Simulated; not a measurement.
# CH₄BClSi: single points with varied inputs

How do the results and run time of CH₄BClSi respond when the settings are drawn wide?

Program: an electronic-structure code, Gaussian basis. Level of theory: the settings change from run to run. These are calculated values, not measurements.

## 1. The molecule

The structure was relaxed beforehand with PBE0-D4 in a triple-zeta def2 set.

SMILES `Cl[SiH]1BC1`, 8 atoms, charge 0, spin multiplicity 1.

Atoms are counted from 1 here; the program's logs count them from 0.

Bond lengths: Cl1–Si2 2.050 Å, Si2–B3 1.884 Å, Si2–C4 2.036 Å, Si2–H5 1.476 Å, B3–C4 1.482 Å, B3–H6 1.185 Å, C4–H7 1.089 Å, C4–H8 1.096 Å. Angles: Cl1–Si2–B3 123.6°, Cl1–Si2–C4 126.6°, Cl1–Si2–H5 107.1°, B3–Si2–C4 44.2°, B3–Si2–H5 129.1°, C4–Si2–H5 102.4°, Si2–B3–C4 73.3°, Si2–B3–H6 138.7°, C4–B3–H6 131.6°, Si2–C4–B3 62.5°, Si2–C4–H7 144.0°, Si2–C4–H8 82.1°, B3–C4–H7 123.7°, B3–C4–H8 124.9°, H7–C4–H8 110.0°.

## 2. B3LYP/cc-pVDZ

This run has a grid of angular degree 11.

Contents of in.yaml:

```yaml
crystal:
  periodic: [false, false, false]
  atoms:
    - {symbol: Cl, position_ang: [1.296993, 2.153605, -1.114691]}
    - {symbol: Si, position_ang: [-0.200214, 0.913756, -0.465272]}
    - {symbol: B, position_ang: [-0.162754, 0.007973, 1.186797]}
    - {symbol: C, position_ang: [0.001469, -1.021237, 0.133395]}
    - {symbol: H, position_ang: [-1.180934, 0.806237, -1.563675]}
    - {symbol: H, position_ang: [0.334944, 0.125514, 2.256191]}
    - {symbol: H, position_ang: [0.700950, -1.852322, 0.204497]}
    - {symbol: H, position_ang: [-0.698353, -1.190726, -0.693039]}
basis:
  gaussian: {orbitals: cc-pVDZ, final_grid: {core_spheres: 5, valence_spheres: 4, degree: 11}}
hamiltonian: {xc: {name: B3LYP}}
output: {forces: true}
```

Started as:

```
$ dft run in.yaml --threads 2 --pin off --events-out ev --progress --plain --max-ram 4352MiB
```

The program printed, shortened:

```text
Functional definition: B3LYP
  name "B3LYP"
  cite "Stephens, Devlin, Chabalowski & Frisch, J. Phys. Chem. 98, 11623 (1994) doi:10.1021/j100096a001"
  cite "Becke, Phys. Rev. A 38, 3098 (1988) doi:10.1103/PhysRevA.38.3098"
  cite "Lee, Yang & Parr, Phys. Rev. B 37, 785 (1988) doi:10.1103/PhysRevB.37.785"
  cite "Vosko, Wilk & Nusair, Can. J. Phys. 58, 1200 (1980) doi:10.1139/p80-159"
[...]
813 factors; integrals over basis functions are off by at most 1.1e-3 eV
[...]
mean field -22179.18006448 eV, -815.0698337814 hartree, gradient 1.8e-5 eV, S^2 0.000000; 0 other end points of the search recorded, 0 dependent functions left out
[...]
reference -22179.18025930 eV, -815.0698409410 hartree; 23, 23 occupied and 61, 61 virtual orbitals, 813 factors
Total energy: -22179.18025930 eV, -815.0698409410 hartree
Atom 0 at     1.296993     2.153605    -1.114691 Å, force     0.641687     0.514111    -0.295059 eV/Å
Atom 1 at    -0.200214     0.913756    -0.465272 Å, force    -0.625413     0.191475     0.053741 eV/Å
Atom 2 at    -0.162754     0.007973     1.186797 Å, force    -0.081803    -0.079847     0.114665 eV/Å
Atom 3 at     0.001469    -1.021237     0.133395 Å, force    -0.017986    -0.286528     0.209751 eV/Å
Atom 4 at    -1.180934     0.806237    -1.563675 Å, force    -0.090760     0.018144    -0.138215 eV/Å
Atom 5 at     0.334944     0.125514     2.256191 Å, force     0.081788     0.028438     0.188776 eV/Å
Atom 6 at     0.700950    -1.852322     0.204497 Å, force     0.235691    -0.285388     0.030104 eV/Å
Atom 7 at    -0.698353    -1.190726    -0.693039 Å, force    -0.143203    -0.100406    -0.163762 eV/Å
Dipole moment:    -0.163463    -0.212031    -0.142777 e Å
```

It took 0.9 s on 2 threads of Arm Neoverse V2, shared host.

Largest force 0.874 eV/Å, dipole 1.46 D.

## 3. LC-wPBE/def2-TZVPD

Edit in.yaml of step 2 so:

```diff
@@ -12,4 +12,4 @@
 basis:
-  gaussian: {orbitals: cc-pVDZ, final_grid: {core_spheres: 5, valence_spheres: 4, degree: 11}}
-hamiltonian: {xc: {name: B3LYP}}
+  gaussian: {orbitals: def2-TZVPD}
+hamiltonian: {xc: {name: LC-wPBE}}
 output: {forces: true}
```

The command is unchanged.

The program printed, shortened:

```text
Functional definition: LC-wPBE
  name "LC-wPBE"
  cite "Vydrov & Scuseria, J. Chem. Phys. 125, 234109 (2006) doi:10.1063/1.2409292"
  cite "Heyd & Scuseria, J. Chem. Phys. 120, 7274 (2004) doi:10.1063/1.1668634"
  cite "Ernzerhof & Perdew, J. Chem. Phys. 109, 3313 (1998) doi:10.1063/1.476928"
  cite "Perdew, Burke & Ernzerhof, Phys. Rev. Lett. 77, 3865 (1996) doi:10.1103/PhysRevLett.77.3865"
  parent pbe
[...]
1098 factors; their error is unknown
511 factors; integrals over basis functions are off by at most 4.0e-5 eV
[...]
mean field -22172.12085119 eV, -814.8104124778 hartree, gradient 5.8e-5 eV, S^2 0.000000; 0 other end points of the search recorded, 0 dependent functions left out
[...]
reference -22172.12085120 eV, -814.8104124781 hartree; 23, 23 occupied and 176, 176 virtual orbitals, 1098 factors
Total energy: -22172.12085120 eV, -814.8104124781 hartree
Atom 0 at     1.296993     2.153605    -1.114691 Å, force    -0.159521    -0.130413     0.074313 eV/Å
Atom 1 at    -0.200214     0.913756    -0.465272 Å, force     0.124262    -0.315997     0.111920 eV/Å
Atom 2 at    -0.162754     0.007973     1.186797 Å, force     0.003392     0.114198    -0.242892 eV/Å
Atom 3 at     0.001469    -1.021237     0.133395 Å, force     0.052893     0.225700    -0.101291 eV/Å
Atom 4 at    -1.180934     0.806237    -1.563675 Å, force     0.063653     0.048486     0.093032 eV/Å
Atom 5 at     0.334944     0.125514     2.256191 Å, force    -0.030934    -0.026182    -0.015747 eV/Å
Atom 6 at     0.700950    -1.852322     0.204497 Å, force    -0.043716     0.075264     0.012775 eV/Å
Atom 7 at    -0.698353    -1.190726    -0.693039 Å, force    -0.010029     0.008943     0.067891 eV/Å
Dipole moment:    -0.163827    -0.177539    -0.144437 e Å
```

Run time: 3.8 s. Hardware: 2 threads of Arm Neoverse V2, shared host.

Largest force 0.358 eV/Å, dipole 1.35 D.

## 4. CAM-B3LYP/aug-cc-pVDZ

Set apart from the defaults: atoms shaken by 0.15 Å, D3(BJ) dispersion.

Contents of in.yaml:

```yaml
crystal:
  periodic: [false, false, false]
  atoms:
    - {symbol: Cl, position_ang: [1.054021, 1.921875, -1.194356]}
    - {symbol: Si, position_ang: [-0.316565, 0.833388, -0.437910]}
    - {symbol: B, position_ang: [-0.146618, 0.123563, 1.264640]}
    - {symbol: C, position_ang: [0.070026, -1.039184, 0.087564]}
    - {symbol: H, position_ang: [-1.173773, 0.679119, -1.307684]}
    - {symbol: H, position_ang: [0.184864, 0.151408, 2.709998]}
    - {symbol: H, position_ang: [0.868208, -2.034141, 0.217342]}
    - {symbol: H, position_ang: [-0.651086, -1.128659, -0.611921]}
basis:
  gaussian: {orbitals: aug-cc-pVDZ}
hamiltonian: {xc: {name: CAM-B3LYP}, dispersion: d3bj}
```

The command is unchanged.

The program printed, shortened:

```text
Functional definition: CAM-B3LYP
  name "CAM-B3LYP"
  cite "Yanai, Tew & Handy, Chem. Phys. Lett. 393, 51 (2004) doi:10.1016/j.cplett.2004.06.011"
  cite "Iikura, Tsuneda, Yanai & Hirao, J. Chem. Phys. 115, 3540 (2001) doi:10.1063/1.1383587"
  cite "Becke, Phys. Rev. A 38, 3098 (1988) doi:10.1103/PhysRevA.38.3098"
  cite "Lee, Yang & Parr, Phys. Rev. B 37, 785 (1988) doi:10.1103/PhysRevB.37.785"
  cite "Vosko, Wilk & Nusair, Can. J. Phys. 58, 1200 (1980) doi:10.1139/p80-159"
[...]
  # Exact exchange under (alpha + beta erf(omega r))/r, Becke's under what is left of 1/r.
[...]
1357 factors; their error is unknown
621 factors; integrals over basis functions are off by at most 1.4e-5 eV
[...]
mean field -22174.37590049 eV, -814.8932840114 hartree, gradient 6.4e-5 eV, S^2 0.000000; 0 other end points of the search recorded, 0 dependent functions left out
reference -22174.37606177 eV, -814.8932899379 hartree; 23, 23 occupied and 113, 113 virtual orbitals, 1357 factors
Total energy: -22174.54241410 eV, -814.8994032736 hartree
```

It took 3.1 s on 2 threads of Arm Neoverse V2, shared host.

## 5. B3LYP/ANO-RCC-VTZP

This run has charge -1, multiplicity 2, a grid of angular degree 23, the search for lower states set to light.

Contents of in.yaml:

```yaml
crystal:
  periodic: [false, false, false]
  atoms:
    - {symbol: Cl, position_ang: [1.296993, 2.153605, -1.114691]}
    - {symbol: Si, position_ang: [-0.200214, 0.913756, -0.465272]}
    - {symbol: B, position_ang: [-0.162754, 0.007973, 1.186797]}
    - {symbol: C, position_ang: [0.001469, -1.021237, 0.133395]}
    - {symbol: H, position_ang: [-1.180934, 0.806237, -1.563675]}
    - {symbol: H, position_ang: [0.334944, 0.125514, 2.256191]}
    - {symbol: H, position_ang: [0.700950, -1.852322, 0.204497]}
    - {symbol: H, position_ang: [-0.698353, -1.190726, -0.693039]}
basis:
  gaussian: {orbitals: ANO-RCC-VTZP, final_grid: {core_spheres: 8, valence_spheres: 7, degree: 23}}
total_charge: -1
magnetization: {spin_polarized: true, initial_magnetization: 1}
hamiltonian: {xc: {name: B3LYP}}
scf: {lower_state_search: light}
output: {forces: true}
```

The command is unchanged.

The program printed, shortened:

```text
Functional definition: B3LYP
  name "B3LYP"
  cite "Stephens, Devlin, Chabalowski & Frisch, J. Phys. Chem. 98, 11623 (1994) doi:10.1021/j100096a001"
  cite "Becke, Phys. Rev. A 38, 3098 (1988) doi:10.1103/PhysRevA.38.3098"
  cite "Lee, Yang & Parr, Phys. Rev. B 37, 785 (1988) doi:10.1103/PhysRevB.37.785"
  cite "Vosko, Wilk & Nusair, Can. J. Phys. 58, 1200 (1980) doi:10.1139/p80-159"
[...]
1408 factors; their error is unknown
[...]
mean field -22236.56802454 eV, -817.1788024147 hartree, gradient 9.5e-6 eV, S^2 0.755638; 9 other end points of the search recorded, 0 dependent functions left out
[...]
reference -22236.56829084 eV, -817.1788122010 hartree; 24, 23 occupied and 160, 161 virtual orbitals, 1408 factors
Total energy: -22236.56829084 eV, -817.1788122010 hartree
Relativity: scalar
Atom 0 at     1.296993     2.153605    -1.114691 Å, force     1.320800     0.839391    -0.962371 eV/Å
Atom 1 at    -0.200214     0.913756    -0.465272 Å, force    -0.650975    -0.455006     1.124565 eV/Å
Atom 2 at    -0.162754     0.007973     1.186797 Å, force    -1.136177     0.529051     1.335243 eV/Å
Atom 3 at     0.001469    -1.021237     0.133395 Å, force     0.180911    -0.358711    -1.462800 eV/Å
Atom 4 at    -1.180934     0.806237    -1.563675 Å, force    -0.052251     0.201141    -0.297347 eV/Å
Atom 5 at     0.334944     0.125514     2.256191 Å, force     0.077915     0.075568     0.067595 eV/Å
Atom 6 at     0.700950    -1.852322     0.204497 Å, force     0.556412    -0.082550    -0.329838 eV/Å
Atom 7 at    -0.698353    -1.190726    -0.693039 Å, force    -0.296636    -0.748883     0.524952 eV/Å
Dipole moment:     0.307700     0.294813    -0.616818 e Å
```

It took 21 s on 2 threads of Arm Neoverse V2, shared host; peak memory 0.88 GiB.

Largest force 1.837 eV/Å, ⟨S²⟩ 0.756.

## 6. B2PLYP/def2-TZVPP

Options: high accuracy.

Edit in.yaml of step 5 so:

```diff
@@ -12,7 +12,5 @@
 basis:
-  gaussian: {orbitals: ANO-RCC-VTZP, final_grid: {core_spheres: 8, valence_spheres: 7, degree: 23}}
-total_charge: -1
-magnetization: {spin_polarized: true, initial_magnetization: 1}
-hamiltonian: {xc: {name: B3LYP}}
-scf: {lower_state_search: light}
+  gaussian: {orbitals: def2-TZVPP}
+hamiltonian: {xc: {name: B2PLYP}}
+accuracy: high
 output: {forces: true}
```

Same command.

The program printed, shortened:

```text
Functional definition: B2PLYP
  name "B2PLYP"
  cite "Grimme, J. Chem. Phys. 124, 034108 (2006) doi:10.1063/1.2148954"
  cite "Becke, Phys. Rev. A 38, 3098 (1988) doi:10.1103/PhysRevA.38.3098"
  cite "Lee, Yang & Parr, Phys. Rev. B 37, 785 (1988) doi:10.1103/PhysRevB.37.785"
[...]
3381 factors; integrals over basis functions are off by at most 7.6e-9 eV
[...]
mean field -22165.65298253 eV, -814.5727226889 hartree, gradient 6.6e-8 eV, S^2 0.000000; 0 other end points of the search recorded, 0 dependent functions left out
12 core orbitals not correlated: weight in the atoms' cores, before any rotation towards them, 1.000 or more for the frozen orbitals, at most 0.000 for the correlated occupied ones
reference -22165.65300894 eV, -814.5727236593 hartree; 11, 11 occupied and 179, 179 virtual orbitals, 3381 factors
second order -19.38246392 eV of doubles, -0.00000000 eV of singles
[...]
Total energy: -22170.88627420 eV, -814.7650426103 hartree
Atom 0 at     1.296993     2.153605    -1.114691 Å, force     0.088361     0.089354    -0.047754 eV/Å
Atom 1 at    -0.200214     0.913756    -0.465272 Å, force    -0.188790     0.102705    -0.143156 eV/Å
Atom 2 at    -0.162754     0.007973     1.186797 Å, force     0.018845     0.047240     0.185483 eV/Å
Atom 3 at     0.001469    -1.021237     0.133395 Å, force     0.017379    -0.336627    -0.088087 eV/Å
Atom 4 at    -1.180934     0.806237    -1.563675 Å, force     0.103395     0.014655     0.126980 eV/Å
Atom 5 at     0.334944     0.125514     2.256191 Å, force    -0.052262    -0.017043    -0.146115 eV/Å
Atom 6 at     0.700950    -1.852322     0.204497 Å, force    -0.072768     0.082237     0.000874 eV/Å
Atom 7 at    -0.698353    -1.190726    -0.693039 Å, force     0.085840     0.017480     0.111775 eV/Å
Dipole moment:    -0.147714    -0.175081    -0.141491 e Å
```

Wall time 45 s (2 threads of Arm Neoverse V2, shared host); peak memory 1.1 GiB.

Largest force 0.348 eV/Å, dipole 1.29 D.

(Part 1 of 2 ends here.)
